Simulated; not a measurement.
# GaP₂H (singlet): PBE, BLYP, r2SCAN, PBE0, B3LYP, wB97M-V, B2PLYP over vertical spin and charge gaps and displaced geometries, cc-pVDZ

How well do these functionals follow the top wave-function level for GaP₂H (singlet) over vertical spin and charge gaps and displaced geometries?

Program: an electronic-structure code, Gaussian basis. Level of theory: cc-pVDZ, all electrons in the functionals, frozen cores in the correlation of double hybrids and RPA. These are calculated values, not measurements.

To be run: PBE, BLYP, r2SCAN, PBE0, B3LYP, wB97M-V, B2PLYP, at charge 0, singlet; charge 0, triplet; charge 1, doublet; displaced geometry v1; displaced geometry v2 (not every functional at every point).

23 further runs of the same task are left out: 5 for a known fault of the program, 7 that didn't finish, 11 set aside as unsound or not needed.

## Step 1: The geometry

The geometry is a PBE0/def2-TZVP stationary point (not a proven minimum). No spin-orbit coupling is included. The filled d shell of Ga may be among the frozen orbitals whatever the setting's name suggests; the logs give the count.

4 atoms, charge 0, spin multiplicity 1.

Atoms are counted from 1 here; the program's logs count them from 0.

Bond lengths: Ga1–P2 2.530 Å, Ga1–P3 2.598 Å, P2–P3 2.012 Å, P3–H4 1.430 Å. Angles: P2–Ga1–P3 46.2°, Ga1–P2–P3 68.7°, Ga1–P3–P2 65.1°, Ga1–P3–H4 171.4°, P2–P3–H4 106.3°.

No dispersion term is added; wB97M-V holds VV10 nonlocal correlation. B3LYP takes the VWN-RPA correlation.

The geometry shown and the zero of energy belong to the point charge 0, singlet. The yardstick, UCCSD(T), and other wave-function levels (R restricted, U unrestricted, valence and pair active spaces) come from earlier runs.

## Step 2: PBE, charge 0, singlet

Contents of in.yaml:

```yaml
crystal:
  periodic: [false, false, false]
  atoms:
    - {symbol: Ga, position_ang: [0.000000, -0.076559, 1.127333]}
    - {symbol: P, position_ang: [0.000000, 1.104224, -1.109985]}
    - {symbol: P, position_ang: [0.000000, -0.894896, -1.338266]}
    - {symbol: H, position_ang: [0.000000, -1.136760, -2.747692]}
basis:
  gaussian: {orbitals: cc-pVDZ}
magnetization: {spin_polarized: true, initial_magnetization: 0}
hamiltonian: {xc: {name: PBE}}
output: {orbitals: {seedname: orbitals}}
```

Command:

```console
$ dft run in.yaml --threads 1 --pin off --events-out ev --progress --plain --max-ram 2393MiB
```

Standard output, shortened:

```text
Functional definition: PBE
  name "PBE"
  cite "Perdew, Burke & Ernzerhof, Phys. Rev. Lett. 77, 3865 (1996) doi:10.1103/PhysRevLett.77.3865"
  parent pbe
[...]
753 factors; integrals over basis functions are off by at most 1.2e-3 eV
[...]
mean field -70954.19172616 eV, -2607.5184514580 hartree, gradient 2.7e-5 eV, S^2 0.000000; 7 other end points of the search recorded, 0 dependent functions left out
reference -70954.19175661 eV, -2607.5184525770 hartree; 31, 31 occupied and 37, 37 virtual orbitals, 753 factors
Total energy: -70954.19175661 eV, -2607.5184525770 hartree
```

Run time: 9.5 s. Hardware: 1 thread of Arm Neoverse V2, shared host.

From the report: ⟨S²⟩ of the determinant 0.000 (pure singlet: 0.00).

## Step 3: PBE, charge 0, triplet

in.yaml: that of step 2 with these lines changed.

```diff
@@ -9,3 +9,3 @@
   gaussian: {orbitals: cc-pVDZ}
-magnetization: {spin_polarized: true, initial_magnetization: 0}
+magnetization: {spin_polarized: true, initial_magnetization: 2}
 hamiltonian: {xc: {name: PBE}}
```

The command is unchanged.

Standard output, shortened:

```text
Functional definition: PBE
  name "PBE"
  cite "Perdew, Burke & Ernzerhof, Phys. Rev. Lett. 77, 3865 (1996) doi:10.1103/PhysRevLett.77.3865"
  parent pbe
[...]
753 factors; integrals over basis functions are off by at most 1.2e-3 eV
[...]
mean field -70952.85363208 eV, -2607.4692774074 hartree, gradient 4.0e-5 eV, S^2 2.009330; 8 other end points of the search recorded, 0 dependent functions left out
reference -70952.85366360 eV, -2607.4692785656 hartree; 32, 30 occupied and 36, 38 virtual orbitals, 753 factors
Total energy: -70952.85366360 eV, -2607.4692785656 hartree
```

Run time: 15 s. Hardware: 1 thread of Arm Neoverse V2, shared host.

From the report: ⟨S²⟩ of the determinant 2.009 (pure triplet: 2.00).

From charge 0, singlet: +30.9 kcal/mol.

## Step 4: PBE, charge 1, doublet

in.yaml: that of step 3 with these lines changed.

```diff
@@ -9,3 +9,4 @@
   gaussian: {orbitals: cc-pVDZ}
-magnetization: {spin_polarized: true, initial_magnetization: 2}
+total_charge: 1
+magnetization: {spin_polarized: true, initial_magnetization: 1}
 hamiltonian: {xc: {name: PBE}}
```

Same command.

Standard output, shortened:

```text
Functional definition: PBE
  name "PBE"
  cite "Perdew, Burke & Ernzerhof, Phys. Rev. Lett. 77, 3865 (1996) doi:10.1103/PhysRevLett.77.3865"
  parent pbe
[...]
753 factors; integrals over basis functions are off by at most 1.2e-3 eV
[...]
mean field -70946.50277119 eV, -2607.2358875744 hartree, gradient 3.7e-5 eV, S^2 0.758533; 1 other end points of the search recorded, 0 dependent functions left out
reference -70946.50280433 eV, -2607.2358887922 hartree; 31, 30 occupied and 37, 38 virtual orbitals, 753 factors
Total energy: -70946.50280433 eV, -2607.2358887922 hartree
```

It took 4.5 s on 1 thread of Arm Neoverse V2, shared host.

From the report: ⟨S²⟩ of the determinant 0.759 (pure doublet: 0.75).

From charge 0, singlet: +177.3 kcal/mol.

## Step 5: PBE, displaced geometry v1

Contents of in.yaml:

```yaml
crystal:
  periodic: [false, false, false]
  atoms:
    - {symbol: Ga, position_ang: [-0.010385, -0.082718, 1.142671]}
    - {symbol: P, position_ang: [-0.011219, 1.081922, -1.105801]}
    - {symbol: P, position_ang: [0.036745, -0.857888, -1.376695]}
    - {symbol: H, position_ang: [-0.066031, -1.162566, -2.756318]}
basis:
  gaussian: {orbitals: cc-pVDZ}
magnetization: {spin_polarized: true, initial_magnetization: 0}
hamiltonian: {xc: {name: PBE}}
output: {orbitals: {seedname: orbitals}}
```

Launched as before.

Standard output, shortened:

```text
Functional definition: PBE
  name "PBE"
  cite "Perdew, Burke & Ernzerhof, Phys. Rev. Lett. 77, 3865 (1996) doi:10.1103/PhysRevLett.77.3865"
  parent pbe
[...]
753 factors; integrals over basis functions are off by at most 9.8e-4 eV
[...]
mean field -70954.07869740 eV, -2607.5142977273 hartree, gradient 2.2e-5 eV, S^2 0.000000; 3 other end points of the search recorded, 0 dependent functions left out
reference -70954.07872785 eV, -2607.5142988464 hartree; 31, 31 occupied and 37, 37 virtual orbitals, 753 factors
Total energy: -70954.07872785 eV, -2607.5142988464 hartree
```

Wall time 3.9 s (1 thread of Arm Neoverse V2, shared host).

From the report: ⟨S²⟩ of the determinant 0.000 (pure singlet: 0.00).

From charge 0, singlet: +2.6 kcal/mol.

## Step 6: PBE, displaced geometry v2

Contents of in.yaml:

```yaml
crystal:
  periodic: [false, false, false]
  atoms:
    - {symbol: Ga, position_ang: [0.059132, -0.072297, 1.123665]}
    - {symbol: P, position_ang: [-0.105742, 1.116860, -1.102059]}
    - {symbol: P, position_ang: [-0.029122, -0.914684, -1.338520]}
    - {symbol: H, position_ang: [0.053987, -1.211817, -2.729732]}
basis:
  gaussian: {orbitals: cc-pVDZ}
magnetization: {spin_polarized: true, initial_magnetization: 0}
hamiltonian: {xc: {name: PBE}}
output: {orbitals: {seedname: orbitals}}
```

The command is unchanged.

Standard output, shortened:

```text
Functional definition: PBE
  name "PBE"
  cite "Perdew, Burke & Ernzerhof, Phys. Rev. Lett. 77, 3865 (1996) doi:10.1103/PhysRevLett.77.3865"
  parent pbe
[...]
753 factors; integrals over basis functions are off by at most 1.1e-3 eV
[...]
mean field -70954.20048772 eV, -2607.5187734393 hartree, gradient 1.4e-5 eV, S^2 0.000000; 3 other end points of the search recorded, 0 dependent functions left out
reference -70954.20051815 eV, -2607.5187745575 hartree; 31, 31 occupied and 37, 37 virtual orbitals, 753 factors
Total energy: -70954.20051815 eV, -2607.5187745575 hartree
```

Wall time 4 s (1 thread of Arm Neoverse V2, shared host).

From the report: ⟨S²⟩ of the determinant 0.000 (pure singlet: 0.00).

From charge 0, singlet: -0.2 kcal/mol.

## Step 7: BLYP, charge 0, singlet

Contents of in.yaml:

```yaml
crystal:
  periodic: [false, false, false]
  atoms:
    - {symbol: Ga, position_ang: [0.000000, -0.076559, 1.127333]}
    - {symbol: P, position_ang: [0.000000, 1.104224, -1.109985]}
    - {symbol: P, position_ang: [0.000000, -0.894896, -1.338266]}
    - {symbol: H, position_ang: [0.000000, -1.136760, -2.747692]}
basis:
  gaussian: {orbitals: cc-pVDZ}
magnetization: {spin_polarized: true, initial_magnetization: 0}
hamiltonian: {xc: {name: BLYP}}
```

Launched as before.

Standard output, shortened:

```text
Functional definition: BLYP
  name "BLYP"
  cite "Becke, Phys. Rev. A 38, 3098 (1988) doi:10.1103/PhysRevA.38.3098"
  cite "Lee, Yang & Parr, Phys. Rev. B 37, 785 (1988) doi:10.1103/PhysRevB.37.785"
[...]
753 factors; integrals over basis functions are off by at most 1.2e-3 eV
[...]
mean field -70972.55043118 eV, -2608.1931214234 hartree, gradient 3.4e-5 eV, S^2 0.000000; 7 other end points of the search recorded, 0 dependent functions left out
reference -70972.55071931 eV, -2608.1931320118 hartree; 31, 31 occupied and 37, 37 virtual orbitals, 753 factors
Total energy: -70972.55071931 eV, -2608.1931320118 hartree
```

It took 9.5 s on 1 thread of Arm Neoverse V2, shared host.

From the report: ⟨S²⟩ of the determinant 0.000 (pure singlet: 0.00).

## Step 8: BLYP, charge 0, triplet

in.yaml: that of step 7 with these lines changed.

```diff
@@ -9,3 +9,3 @@
   gaussian: {orbitals: cc-pVDZ}
-magnetization: {spin_polarized: true, initial_magnetization: 0}
+magnetization: {spin_polarized: true, initial_magnetization: 2}
 hamiltonian: {xc: {name: BLYP}}
```

Launched as before.

Standard output, shortened:

```text
Functional definition: BLYP
  name "BLYP"
  cite "Becke, Phys. Rev. A 38, 3098 (1988) doi:10.1103/PhysRevA.38.3098"
  cite "Lee, Yang & Parr, Phys. Rev. B 37, 785 (1988) doi:10.1103/PhysRevB.37.785"
[...]
753 factors; integrals over basis functions are off by at most 1.2e-3 eV
[...]
mean field -70971.15253515 eV, -2608.1417496918 hartree, gradient 2.3e-5 eV, S^2 2.008299; 8 other end points of the search recorded, 0 dependent functions left out
reference -70971.15281997 eV, -2608.1417601586 hartree; 32, 30 occupied and 36, 38 virtual orbitals, 753 factors
Total energy: -70971.15281997 eV, -2608.1417601586 hartree
```

Wall time 14 s (1 thread of Arm Neoverse V2, shared host).

From the report: ⟨S²⟩ of the determinant 2.008 (pure triplet: 2.00).

From charge 0, singlet: +32.2 kcal/mol.

## Step 9: r2SCAN, charge 0, singlet

in.yaml: that of step 8 with these lines changed.

```diff
@@ -9,3 +9,3 @@
   gaussian: {orbitals: cc-pVDZ}
-magnetization: {spin_polarized: true, initial_magnetization: 2}
-hamiltonian: {xc: {name: BLYP}}
+magnetization: {spin_polarized: true, initial_magnetization: 0}
+hamiltonian: {xc: {name: r2SCAN}}
```

Launched as before.

Standard output, shortened:

```text
Functional definition: r2SCAN
  name "r2SCAN"
  cite "Furness, Kaplan, Ning, Perdew & Sun, J. Phys. Chem. Lett. 11, 8208 (2020) doi:10.1021/acs.jpclett.0c02405"
  cite "Furness, Kaplan, Ning, Perdew & Sun, J. Phys. Chem. Lett. 11, 9248 (2020) doi:10.1021/acs.jpclett.0c03077"
  parent r2scan
[...]
753 factors; integrals over basis functions are off by at most 1.2e-3 eV
[...]
mean field -70968.67493397 eV, -2608.0506995277 hartree, gradient 1.4e-5 eV, S^2 0.000000; 5 other end points of the search recorded, 0 dependent functions left out
reference -70968.67494495 eV, -2608.0506999315 hartree; 31, 31 occupied and 37, 37 virtual orbitals, 753 factors
Total energy: -70968.67494495 eV, -2608.0506999315 hartree
```

Run time: 15 s. Hardware: 1 thread of Arm Neoverse V2, shared host.

From the report: ⟨S²⟩ of the determinant 0.000 (pure singlet: 0.00).

## Step 10: r2SCAN, charge 0, triplet

in.yaml: that of step 9 with these lines changed.

```diff
@@ -9,3 +9,3 @@
   gaussian: {orbitals: cc-pVDZ}
-magnetization: {spin_polarized: true, initial_magnetization: 0}
+magnetization: {spin_polarized: true, initial_magnetization: 2}
 hamiltonian: {xc: {name: r2SCAN}}
```

The command is unchanged.

Standard output, shortened:

```text
Functional definition: r2SCAN
  name "r2SCAN"
  cite "Furness, Kaplan, Ning, Perdew & Sun, J. Phys. Chem. Lett. 11, 8208 (2020) doi:10.1021/acs.jpclett.0c02405"
  cite "Furness, Kaplan, Ning, Perdew & Sun, J. Phys. Chem. Lett. 11, 9248 (2020) doi:10.1021/acs.jpclett.0c03077"
  parent r2scan
[...]
753 factors; integrals over basis functions are off by at most 1.2e-3 eV
[...]
mean field -70967.44829150 eV, -2608.0056212483 hartree, gradient 3.6e-5 eV, S^2 2.024799; 8 other end points of the search recorded, 0 dependent functions left out
reference -70967.44830286 eV, -2608.0056216661 hartree; 32, 30 occupied and 36, 38 virtual orbitals, 753 factors
Total energy: -70967.44830286 eV, -2608.0056216661 hartree
```

Wall time 36 s (1 thread of Arm Neoverse V2, shared host).

From the report: ⟨S²⟩ of the determinant 2.025 (pure triplet: 2.00).

From charge 0, singlet: +28.3 kcal/mol.

## Step 11: r2SCAN, charge 1, doublet

in.yaml: that of step 10 with these lines changed.

```diff
@@ -9,3 +9,4 @@
   gaussian: {orbitals: cc-pVDZ}
-magnetization: {spin_polarized: true, initial_magnetization: 2}
+total_charge: 1
+magnetization: {spin_polarized: true, initial_magnetization: 1}
 hamiltonian: {xc: {name: r2SCAN}}
```

Launched as before.

Standard output, shortened:

```text
Functional definition: r2SCAN
  name "r2SCAN"
  cite "Furness, Kaplan, Ning, Perdew & Sun, J. Phys. Chem. Lett. 11, 8208 (2020) doi:10.1021/acs.jpclett.0c02405"
  cite "Furness, Kaplan, Ning, Perdew & Sun, J. Phys. Chem. Lett. 11, 9248 (2020) doi:10.1021/acs.jpclett.0c03077"
  parent r2scan
[...]
753 factors; integrals over basis functions are off by at most 1.2e-3 eV
[...]
mean field -70960.91458338 eV, -2607.7655119038 hartree, gradient 1.5e-5 eV, S^2 0.771962; 3 other end points of the search recorded, 0 dependent functions left out
reference -70960.91459511 eV, -2607.7655123348 hartree; 31, 30 occupied and 37, 38 virtual orbitals, 753 factors
Total energy: -70960.91459511 eV, -2607.7655123348 hartree
```

Wall time 13 s (1 thread of Arm Neoverse V2, shared host).

From the report: ⟨S²⟩ of the determinant 0.772 (pure doublet: 0.75).

From charge 0, singlet: +179.0 kcal/mol.

## Step 12: r2SCAN, displaced geometry v1

Contents of in.yaml:

```yaml
crystal:
  periodic: [false, false, false]
  atoms:
    - {symbol: Ga, position_ang: [-0.010385, -0.082718, 1.142671]}
    - {symbol: P, position_ang: [-0.011219, 1.081922, -1.105801]}
    - {symbol: P, position_ang: [0.036745, -0.857888, -1.376695]}
    - {symbol: H, position_ang: [-0.066031, -1.162566, -2.756318]}
basis:
  gaussian: {orbitals: cc-pVDZ}
magnetization: {spin_polarized: true, initial_magnetization: 0}
hamiltonian: {xc: {name: r2SCAN}}
```

The command is unchanged.

Standard output, shortened:

```text
Functional definition: r2SCAN
  name "r2SCAN"
  cite "Furness, Kaplan, Ning, Perdew & Sun, J. Phys. Chem. Lett. 11, 8208 (2020) doi:10.1021/acs.jpclett.0c02405"
  cite "Furness, Kaplan, Ning, Perdew & Sun, J. Phys. Chem. Lett. 11, 9248 (2020) doi:10.1021/acs.jpclett.0c03077"
  parent r2scan
[...]
753 factors; integrals over basis functions are off by at most 9.8e-4 eV
[...]
mean field -70968.57952591 eV, -2608.0471933462 hartree, gradient 4.0e-5 eV, S^2 0.000000; 2 other end points of the search recorded, 0 dependent functions left out
reference -70968.57953690 eV, -2608.0471937501 hartree; 31, 31 occupied and 37, 37 virtual orbitals, 753 factors
Total energy: -70968.57953690 eV, -2608.0471937501 hartree
```

Run time: 9.5 s. Hardware: 1 thread of Arm Neoverse V2, shared host.

From the report: ⟨S²⟩ of the determinant 0.000 (pure singlet: 0.00).

From charge 0, singlet: +2.2 kcal/mol.

## Step 13: r2SCAN, displaced geometry v2

Contents of in.yaml:

```yaml
crystal:
  periodic: [false, false, false]
  atoms:
    - {symbol: Ga, position_ang: [0.059132, -0.072297, 1.123665]}
    - {symbol: P, position_ang: [-0.105742, 1.116860, -1.102059]}
    - {symbol: P, position_ang: [-0.029122, -0.914684, -1.338520]}
    - {symbol: H, position_ang: [0.053987, -1.211817, -2.729732]}
basis:
  gaussian: {orbitals: cc-pVDZ}
magnetization: {spin_polarized: true, initial_magnetization: 0}
hamiltonian: {xc: {name: r2SCAN}}
```

Launched as before.

Standard output, shortened:

```text
Functional definition: r2SCAN
  name "r2SCAN"
  cite "Furness, Kaplan, Ning, Perdew & Sun, J. Phys. Chem. Lett. 11, 8208 (2020) doi:10.1021/acs.jpclett.0c02405"
  cite "Furness, Kaplan, Ning, Perdew & Sun, J. Phys. Chem. Lett. 11, 9248 (2020) doi:10.1021/acs.jpclett.0c03077"
  parent r2scan
[...]
753 factors; integrals over basis functions are off by at most 1.1e-3 eV
[...]
mean field -70968.67304778 eV, -2608.0506302116 hartree, gradient 2.9e-5 eV, S^2 0.000000; 3 other end points of the search recorded, 0 dependent functions left out
reference -70968.67305877 eV, -2608.0506306155 hartree; 31, 31 occupied and 37, 37 virtual orbitals, 753 factors
Total energy: -70968.67305877 eV, -2608.0506306155 hartree
```

Run time: 10 s. Hardware: 1 thread of Arm Neoverse V2, shared host.

From the report: ⟨S²⟩ of the determinant 0.000 (pure singlet: 0.00).

From charge 0, singlet: 0.0 kcal/mol.

(Part 1 of 3 ends here.)
